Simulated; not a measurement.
Crystal: TiSeS.

```
Se Ti S
1.0
     3.48827    0.00000    0.00000
    -1.74413    3.02093    0.00000
     0.00000    0.00000    6.18189
Se Ti S
1 1 1
Direct
  0.66667 0.33333 0.24321
  0.33333 0.66667 0.98598
  0.00000 0.00000 0.77081
```

The cell comes from a database or a generator and needn't be the stable form of this composition.

| Property | Result |
| --- | --- |
| Program | unnamed code |
| Task | relaxation of cell and atoms |
| Functional | revPBE |
| Potentials or basis | built-in PAW |
| Cutoff | 420 eV (not typed: the program's choice for these potentials) |
| k mesh | 9 × 9 × 5 |
| Occupations | fermi-dirac, width 0.05 eV |
| Spin | no spin polarisation |

At the start: volume 21.71 Å³/atom.

Question: Where does the relaxation end?

Answer: It ends after 19 steps and the volume is 29.89 Å³/atom (+37.6 %); space group P3m1 (No. 156, to 0.05 Å).

The path:
```tsv
step	energy change (eV)	largest force (eV/Å)	volume (Å³)
1	0.0000	0.3150	65.14
2	-0.0374	0.1035	69.14
3	-0.0555	0.0610	72.75
4	-0.0635	0.0379	74.82
5	-0.0641	0.0173	75.89
6	-0.0642	0.0017	75.59
7	-0.0711	0.0021	75.59
8	-0.0758	0.0043	77.46
9	-0.0808	0.0178	80.76
10	-0.0819	0.0205	82.39
11	-0.0821	0.0010	83.01
12	-0.0821	0.0009	83.66
13	-0.0840	0.0005	83.66
14	-0.0847	0.0072	85.11
15	-0.0854	0.0318	88.29
16	-0.0855	0.0010	88.65
17	-0.0854	0.0057	90.05
18	-0.0855	0.0012	89.66
19	-0.0860	0.0015	89.66
```

Final structure:
```
Se Ti S
1.0
     3.50520    0.00000    0.00000
    -1.75260    3.03559    0.00000
     0.00000    0.00000    8.42641
Se Ti S
1 1 1
Direct
  0.66667 0.33333 0.18184
  0.33333 0.66667 0.98858
  0.00000 0.00000 0.82959
```

Caveat: the volume moved by over 15 %; the plane-wave basis is chosen anew once the cell has moved, so the energies of steps on either side of that aren't comparable; this functional lacks dispersion, which binds the layers, so the pressure and a relaxed spacing across them are unreliable, and here the layers came unbound; the PAW data sets come from PBE, with cores solved anew for the run's functional, which leaves a small shift of forces and pressure.

Timing: the revPBE cell relaxation behind this (3 atoms in its input) took 3.8 min of wall time on 2 threads of Intel Xeon at 2.5 GHz (Skylake/Cascade Lake), with a peak memory of 0.5 GiB. Command: `dft run input.yaml --threads 2 --pin off --max-ram 5632MiB --backend cpu --events-out ev --progress --plain --runs-dir out`. The host was shared with other jobs. The program was a development build.
